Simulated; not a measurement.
# W₃N₄ with one H guest: a line through an energy map

One line of a two-coordinate grid on W₃N₄ with one H guest (8 atoms in the cell): place of H8 along a2 is varied, at place of H8 along a1 = 0.083.

Program: an electronic-structure code. Level of theory: DFT PBE, scalar-relativistic, plane waves, PAW. These are calculated values, not measurements.

4 further runs of the same task are left out: 4 set aside as unsound or not needed.

## 1. The system as given

It takes space group Pm-3m (No. 221, cubic). Conventional cell: a = 4.216 Å, b = 4.216 Å, c = 4.216 Å, α = 90.00°, β = 90.00°, γ = 90.00°. Around W (site symmetry 4/mmm) lie 6 N at 2.11 Å. N (site symmetry m-3m) is surrounded by 6 W at 2.11 Å. N (site symmetry 4/mmm) is surrounded by 4 W at 2.11 Å.

Coordinates:

```cif
data_structure
_symmetry_space_group_name_H-M 'Pm-3m'
_symmetry_Int_Tables_number 221
_cell_length_a 4.2162
_cell_length_b 4.2162
_cell_length_c 4.2162
_cell_angle_alpha 90.000
_cell_angle_beta 90.000
_cell_angle_gamma 90.000
_cell_volume 74.95
loop_
_atom_site_label
_atom_site_type_symbol
_atom_site_symmetry_multiplicity
_atom_site_Wyckoff_symbol
_atom_site_fract_x
_atom_site_fract_y
_atom_site_fract_z
_atom_site_occupancy
W1 W 3 c 0.50000 0.50000 0.00000 1
N1 N 1 b 0.50000 0.50000 0.50000 1
N2 N 3 d 0.50000 0.00000 0.00000 1
```

It is the result of an earlier relaxation at this level (volume 10.71 Å³/atom; gap on the mesh: none (metal)).

## 2. The scan

Atoms count from 1 in the order of the input.

A guest moved over a lattice plane through the rigid host; the plane is (1 1 1) of the conventional cell, half-way across the widest gap between atomic layers, origin above N4.

- place of H8 along a1: 12 values from 0.000 to 0.917, periodic
- place of H8 along a2: 12 values from 0.000 to 0.917, periodic

Nothing else is relaxed (host rigid, guest held in the plane). Points are written as (first, second).

The two vectors of the plane (Å): (-4.216, 4.216, 0.000); (-4.216, 0.000, 4.216).

## 3. Grid point (1/12, 1/12) of the map's two axes

Contents of input.yaml:

```yaml
crystal:
  lattice:
    - [4.2161894795, 0.0, 0.0]
    - [0.0, 4.2161894795, 0.0]
    - [0.0, 0.0, 4.2161894795]
  atoms:
    - { symbol: W, position: [0.5, 0.5, 0.0] }
    - { symbol: W, position: [0.0, 0.5, 0.5] }
    - { symbol: W, position: [0.5, 0.0, 0.5] }
    - { symbol: "N", position: [0.5, 0.5, 0.5] }
    - { symbol: "N", position: [0.5, 0.0, 0.0] }
    - { symbol: "N", position: [0.0, 0.5, 0.0] }
    - { symbol: "N", position: [0.0, 0.0, 0.5] }
    - { symbol: H, position: [0.4166741342, 0.6666741342, 0.6666741342] }
basis:
  ecutwfc: 420
kpoints:
  mp_grid: { grid: [8, 8, 8] }
hamiltonian:
  xc: pbe
  pseudopotentials: { kind: paw, paw: { folder: soft_1 } }
scf:
  occupations: { method: gaussian, width: 0.15 }
output:
  forces: true
  stress: true
  eigenvalues: true
  write_density: true
  write_potential: true
  elf: true
  volumetric_format: npy
```

Run with:

```bash
$ dft run input.yaml --threads 4 --pin off --max-ram 8192MiB --backend cpu --events-out ev --progress --plain --runs-dir out
```

What it wrote (excerpt; [...] marks lines left out):

```text
Warning: RAYON_NUM_THREADS=4 ignored (pool sized by the plan → 4); use --threads N
[...]
Pseudopotentials: kind: paw
Pseudopotential: W, paw, valence charge 14, recommended cutoff 420 eV (normal), <dir>
Pseudopotential: N, paw, valence charge 5, recommended cutoff 420 eV (normal), <dir>
Pseudopotential: H, paw, valence charge 1, recommended cutoff 420 eV (normal), <dir>
Functional definition: PBE
[...]
Crystal: 8 atoms, lattice volume = 74.948 Å³
Basis set: ecut = 420 eV, 1419 PW (Γ), exchange–correlation on 60×60×60 points (8 copies of the dense FFT grid, shifted against one another)
Bands: 40, of which v1, the nominal top of the filled ones, is band 32 counted from 1 (31 counted from 0)
Symmetry: 2 space group operations
Space group: Cm (ITA 8), of the structure as read, at distance tolerance 4.2e-5 Å
k-points: 150 of 512 (time reversal used)
[...]
SCF iter   1: F=—  HF=-32708.170221 eV  |F-HF|=—  |Δ(HF+E_count)|=         —  Δρ=1.28e-1  dr2=1.43e1  ethr=3.10e-3  ⟨swp⟩=5.9  Hψ=24483  notcnv=0
[...]
SCF iter   9: F=-32704.893916 eV  HF=-32704.893916 eV  |F-HF|=1.23e-8  |Δ(HF+E_count)|=   3.07e-9  Δρ=6.32e-6  dr2=2.38e-8  ethr=1.59e-10  ⟨swp⟩=17.0  Hψ=46328  notcnv=0
[...]
SCF converged after 9 iterations
Free energy (F): -32704.893916 eV
[...]
E sigma→0 (E₀):  -32704.872717 eV
Entropy (-TS):   -0.042398 eV (-5.300 meV/atom)
Fermi energy:    18.973370 eV
[...]
--- Forces (eV/Å), atoms counted from 1 ---
  atom   1  W      0.91779291    -1.55781746     3.15245533
  atom   2  W     -1.29469680    -0.53773678    -0.53773678
  atom   3  W      0.91779291     3.15245533    -1.55781746
  atom   4  N      2.05931821    -3.58352081    -3.58352081
  atom   5  N      0.21995414     0.60595117     0.60595117
  atom   6  N     -0.04916896    -0.06546615     0.24861768
  atom   7  N     -0.04916896     0.24861768    -0.06546615
  atom   8  H     -2.72181224     1.73751889     1.73751889
[...]
--- Stress (GPa, compression-positive) ---
       12.774427       0.352056       0.352056
        0.352056      25.779574      -1.483399
        0.352056      -1.483399      25.779574
  P = ⅓ Tr σ = 21.4445 GPa (214.445 kbar)
--- Band table (eV; the first three rows and the last of 150) ---
[...]
```

Run time: 18 s. Hardware: 4 threads of Arm Neoverse V1, shared host; peak memory 0.59 GiB.

Axes a, b and c in the maps are those of this run's conventional cell (a, b, c = 5.963, 5.963, 4.216 Å).

Density in a lattice plane of the grid's cell (edges 5.96 and 4.22 Å, at 0.000 of the third edge), which holds W and N and H.

Ten even steps from '0' (0.02 e/Å³) to '9' (5.56 e/Å³):
```
000000000269996200000000
000000000135653100000000
000000000011111000000000
000000000001110000000000
221000000012321000000012
553100000135653110000135
564100000146664221000146
553100000135654332100135
221000000012322221000012
000000000001111000000000
000000000011111000000000
000000000135653100000000
000000000269997210000000
000000001389898310000000
```
Columns run along the first of these edges and rows up along the second, over one cell in 24 and 14 even steps from the bottom left corner. Atoms in the plane (fractional): W at (0.50, 0.00), N at (0.50, 0.50), N at (0.00, 0.50), H at (0.67, 0.42).

ELF in the same plane.

Values, 8 rows by 12 columns:
```
0.03 0.02 0.04 0.13 0.22 0.64 0.63 0.64 0.22 0.13 0.05 0.02
0.52 0.35 0.12 0.12 0.19 0.22 0.24 0.21 0.18 0.13 0.12 0.35
0.72 0.78 0.41 0.19 0.32 0.74 0.77 0.70 0.27 0.21 0.40 0.78
0.01 0.71 0.54 0.23 0.44 0.69 0.00 0.65 0.73 0.43 0.47 0.70
0.72 0.78 0.42 0.20 0.33 0.76 0.73 0.70 0.86 0.56 0.35 0.77
0.52 0.35 0.12 0.13 0.18 0.22 0.23 0.19 0.26 0.21 0.12 0.33
0.03 0.02 0.04 0.13 0.21 0.64 0.63 0.64 0.22 0.13 0.04 0.02
0.01 0.01 0.05 0.14 0.27 0.65 0.01 0.65 0.26 0.13 0.05 0.01
```
Columns run along the first of these edges and rows up along the second, over one cell in 12 and 8 even steps from the bottom left corner. Atoms in the plane (fractional): W at (0.50, 0.00), N at (0.50, 0.50), N at (0.00, 0.50), H at (0.67, 0.42).

Both are smooth fields of the valence electrons: close to the nuclei they are not physical.

Outside the cores ELF peaks at 0.90 at H; 0.82 beside N, off the lines to its neighbours, 0.6 Å from N; 0.81 in the shell around N, 0.7 Å from N.

## 4. The run at (1/12, 2/12) of the map's two axes

Changes to input.yaml since step 3:

```diff
@@ -13,3 +13,3 @@
     - { symbol: "N", position: [0.0, 0.0, 0.5] }
-    - { symbol: H, position: [0.4166741342, 0.6666741342, 0.6666741342] }
+    - { symbol: H, position: [0.3333408009, 0.6666741342, 0.7500074675] }
 basis:
@@ -27,5 +27 @@
   eigenvalues: true
-  write_density: true
-  write_potential: true
-  elf: true
-  volumetric_format: npy
```

Run with:

```bash
$ dft run input.yaml --threads 4 --pin off --max-ram 8192MiB --backend cpu --events-out ev --progress --plain --runs-dir out
```

What it wrote (excerpt; [...] marks lines left out):

```text
Warning: the atoms were moved onto the symmetric positions of the space group found under crystal.symmetry.tolerance 1.0e-5 (fractional; no operation is sought that the atoms, as they stand in a round, miss by more than twice it, and no atom is moved by as much as it), and the run uses [...]
Warning: RAYON_NUM_THREADS=4 ignored (pool sized by the plan → 4); use --threads N
[...]
Pseudopotentials: kind: paw
Pseudopotential: W, paw, valence charge 14, recommended cutoff 420 eV (normal), <dir>
Pseudopotential: N, paw, valence charge 5, recommended cutoff 420 eV (normal), <dir>
Pseudopotential: H, paw, valence charge 1, recommended cutoff 420 eV (normal), <dir>
Functional definition: PBE
[...]
Crystal: 8 atoms, lattice volume = 74.948 Å³
Basis set: ecut = 420 eV, 1419 PW (Γ), exchange–correlation on 60×60×60 points (8 copies of the dense FFT grid, shifted against one another)
Bands: 40, of which v1, the nominal top of the filled ones, is band 32 counted from 1 (31 counted from 0)
Symmetry: 2 space group operations
[...]
SCF iter   9: F=-32705.859868 eV  HF=-32705.859868 eV  |F-HF|=5.79e-9  |Δ(HF+E_count)|=   1.44e-8  Δρ=6.07e-6  dr2=2.54e-8  ethr=1.59e-10  ⟨swp⟩=12.2  Hψ=28190  notcnv=0
[...]
SCF converged after 9 iterations
Free energy (F): -32705.859868 eV
[...]
E sigma→0 (E₀):  -32705.840050 eV
Entropy (-TS):   -0.039636 eV (-4.955 meV/atom)
Fermi energy:    18.936216 eV
[...]
--- Forces (eV/Å), atoms counted from 1 ---
  atom   1  W      2.57547871    -2.57547871     3.20038666
  atom   2  W     -0.55177935    -0.33356798    -0.47609276
  atom   3  W      0.33356798     0.55177935    -0.47609276
  atom   4  N      1.91217292    -1.91217292    -2.48042857
  atom   5  N      0.47686457     0.74268360     0.96188325
  atom   6  N     -0.74268360    -0.47686457     0.96188325
  atom   7  N     -0.23488213     0.23488213    -0.03807717
  atom   8  H     -3.76867640     3.76867640    -1.65349112
[...]
--- Stress (GPa, compression-positive) ---
       16.909924      -2.592332       0.871772
       -2.592332      16.909924      -0.871772
        0.871771      -0.871771      22.113896
  P = ⅓ Tr σ = 18.6446 GPa (186.446 kbar)
--- Band table (eV; the first three rows and the last of 150) ---
[...]
```

It took 14 s on 4 threads of Arm Neoverse V1, shared host; peak memory 0.58 GiB.

## 5. Grid point (1/12, 3/12) of the map's two axes

Changes to input.yaml since step 4:

```diff
@@ -13,3 +13,3 @@
     - { symbol: "N", position: [0.0, 0.0, 0.5] }
-    - { symbol: H, position: [0.3333408009, 0.6666741342, 0.7500074675] }
+    - { symbol: H, position: [0.2500074675, 0.6666741342, 0.8333408009] }
 basis:
@@ -27 +27,5 @@
   eigenvalues: true
+  write_density: true
+  write_potential: true
+  elf: true
+  volumetric_format: npy
```

Run with:

```bash
$ dft run input.yaml --threads 4 --pin off --max-ram 8192MiB --backend cpu --events-out ev --progress --plain --runs-dir out
```

What it wrote (excerpt; [...] marks lines left out):

```text
Warning: RAYON_NUM_THREADS=4 ignored (pool sized by the plan → 4); use --threads N
[...]
Pseudopotentials: kind: paw
Pseudopotential: W, paw, valence charge 14, recommended cutoff 420 eV (normal), <dir>
Pseudopotential: N, paw, valence charge 5, recommended cutoff 420 eV (normal), <dir>
Pseudopotential: H, paw, valence charge 1, recommended cutoff 420 eV (normal), <dir>
Functional definition: PBE
[...]
Crystal: 8 atoms, lattice volume = 74.948 Å³
Basis set: ecut = 420 eV, 1419 PW (Γ), exchange–correlation on 60×60×60 points (8 copies of the dense FFT grid, shifted against one another)
Bands: 40, of which v1, the nominal top of the filled ones, is band 32 counted from 1 (31 counted from 0)
Symmetry: 1 space group operations
Space group: P1 (ITA 1), of the structure as read, at distance tolerance 4.2e-5 Å
k-points: 260 of 512 (time reversal used)
[...]
SCF converged after 9 iterations
Free energy (F): -32706.503690 eV
[...]
E sigma→0 (E₀):  -32706.480822 eV
Entropy (-TS):   -0.045737 eV (-5.717 meV/atom)
Fermi energy:    18.980933 eV
[...]
--- Forces (eV/Å), atoms counted from 1 ---
  atom   1  W      3.83528272    -2.53726164     2.39454003
  atom   2  W     -0.12082705    -0.34647051    -1.09025015
  atom   3  W      0.27289553    -0.09590494    -0.37936541
  atom   4  N      1.01136566    -0.65036648    -0.95278311
  atom   5  N      0.43732873     0.53451068     0.56083182
  atom   6  N     -1.43297898    -1.03350802     1.40848448
  atom   7  N     -0.20507518     0.14172213     0.01804500
  atom   8  H     -3.79793001     3.98720610    -1.95952046
[...]
--- Stress (GPa, compression-positive) ---
       22.854577      -3.164398       1.881659
       -3.164398      13.472625      -2.107430
        1.881658      -2.107430      14.589689
  P = ⅓ Tr σ = 16.9723 GPa (169.723 kbar)
--- Band table (eV; the first three rows and the last of 260) ---
[...]
```

Run time: 32 s. Hardware: 4 threads of Arm Neoverse V1, shared host; peak memory 0.79 GiB.

Density in a lattice plane of the grid's cell (edges 4.22 and 4.22 Å, at 0.500 of the third edge), which holds W and N.

Ten even steps from ' ' (0.30 e/Å³) to '@' (5.73 e/Å³):
```
++++==::..    ..--**@@@@@@@@@@**--..    ..::==++
====--....    ..::==##%%@@%%##==::      ....--==
::::....        ..::--++++++--::..        ....::
....                ....::....                ..
                                                
::....                  ..                  ....
++++--::..          ..::::::..          ..::--++
@@%%##==::      ....--======--....      ::==##%%
@@@@@@**--..    ..--==++++++==::..    ..--**@@@@
%%@@@@##==..  ....--++++++++++--....  ..==##@@@@
@@@@@@**--..    ..--==++++++==::..    ..--**@@@@
@@%%##==::      ....--======--....      ::==##%%
++++--::..          ..::::::..          ..::--++
::....                  ..                  ....
                                                
....                ....::....                ..
::::....        ..::--++++++--::..        ....::
====--....    ..::==##%%@@%%##==::      ....--==
++++==::..    ..--**@@@@@@@@@@**--..    ..::==++
++++++--....  ..==##@@@@%%@@@@##==..    ..--++++
```
Columns run along the first of these edges and rows up along the second, over one cell in 24 and 20 even steps from the bottom left corner. Atoms in the plane (fractional): W at (0.50, 0.00), W at (0.00, 0.50), N at (0.50, 0.50), N at (0.00, 0.00).

ELF in the same plane.

Ten even steps from ' ' (0.00) to '@' (0.79):
```
::==##@@%%++::--++####==::==##%%**----++@@@@%%==
%%%%%%%%**==::--==##%%####%%%%%%++--::++%%@@@@%%
@@@@%%##++==------++**########**==::::==##@@@@@@
##**++====------::::----====----::::::--++**####
----::::::------::::::::::----::::::::::--------
====--::::::::----==++********++==--::::::----==
######++--::::--++##%%@@@@@@@@%%**==::::--++####
####%%%%++::::==##@@@@%%##%%@@@@%%++::--++%%%%##
::==##%%**--::++%%@@##==::==##@@@@++----**%%##==
  ..**##**----**@@@@**..  ..**@@@@**----**%%**::
::==##%%**----++@@@@##==::==##@@@@++----**%%##==
####%%%%++--::++%%@@@@%%##%%@@@@%%++::--++%%%%##
######++--::::==**%%@@@@@@@@@@%%**==::::--++####
====----::::::--==++**********++==--::::::----==
------::::::::::::::::::----::::::::::::--------
####**++++==--::::----======----::::::--++****##
@@@@@@%%##++--::==**##########**==::::==##%%@@@@
%%%%@@@@%%++----++%%%%######%%%%++----++%%@@@@%%
::==##@@@@**----**%%##==::==##%%**----++@@@@##==
  ..**@@%%++::--**##**::  ..++##**----**@@@@**..
```
Columns run along the first of these edges and rows up along the second, over one cell in 24 and 20 even steps from the bottom left corner. Atoms in the plane (fractional): W at (0.50, 0.00), W at (0.00, 0.50), N at (0.50, 0.50), N at (0.00, 0.00).

Both are smooth fields of the valence electrons: close to the nuclei they are not physical.

Outside the cores ELF peaks at 0.96 at H; 0.82 beside N, off the lines to its neighbours, 0.6 Å from N; 0.82 in the shell around N, 0.6 Å from N.

## 6. The same system, input altered

Changes to input.yaml since step 5:

```diff
@@ -15,3 +15,3 @@
 basis:
-  ecutwfc: 420
+  ecutwfc: "40 Ry/bohr"
 kpoints:
@@ -23,9 +23,6 @@
   occupations: { method: gaussian, width: 0.15 }
+  max_iter: 100
 output:
   forces: true
+  eigenvalues: true
   stress: true
-  eigenvalues: true
-  write_density: true
-  write_potential: true
-  elf: true
-  volumetric_format: npy
```

Run with:

```bash
$ dft run input.yaml --threads 4 --pin off --max-ram 8192MiB --backend cpu --events-out ev --progress --plain --runs-dir out
```

What it wrote:

```text
Error: YAML parse error: error: line 16 column 12: unknown unit factor `Ry/bohr`
  --> <input>:16:12
   |
14 |     - { symbol: H, position: [0.2500074675, 0.6666741342, 0.8333408009] }
15 | basis:
16 |   ecutwfc: "40 Ry/bohr"
   |            ^ unknown unit factor `Ry/bohr`
17 | kpoints:
18 |   mp_grid: { grid: [8, 8, 8] }
   |
```

Wall time 0.02 s (4 threads of Arm Neoverse V1, shared host); peak memory 0.021 GiB.

## 7. Diagnosis

The run ended at the input check. It says: «line 16 column 12: unknown unit factor `Ry/bohr`»

The suspect setting: basis.ecutwfc is 40 Ry/bohr. The unit is at fault.

What to do: set basis.ecutwfc to 420.

(Part 1 of 2 ends here.)
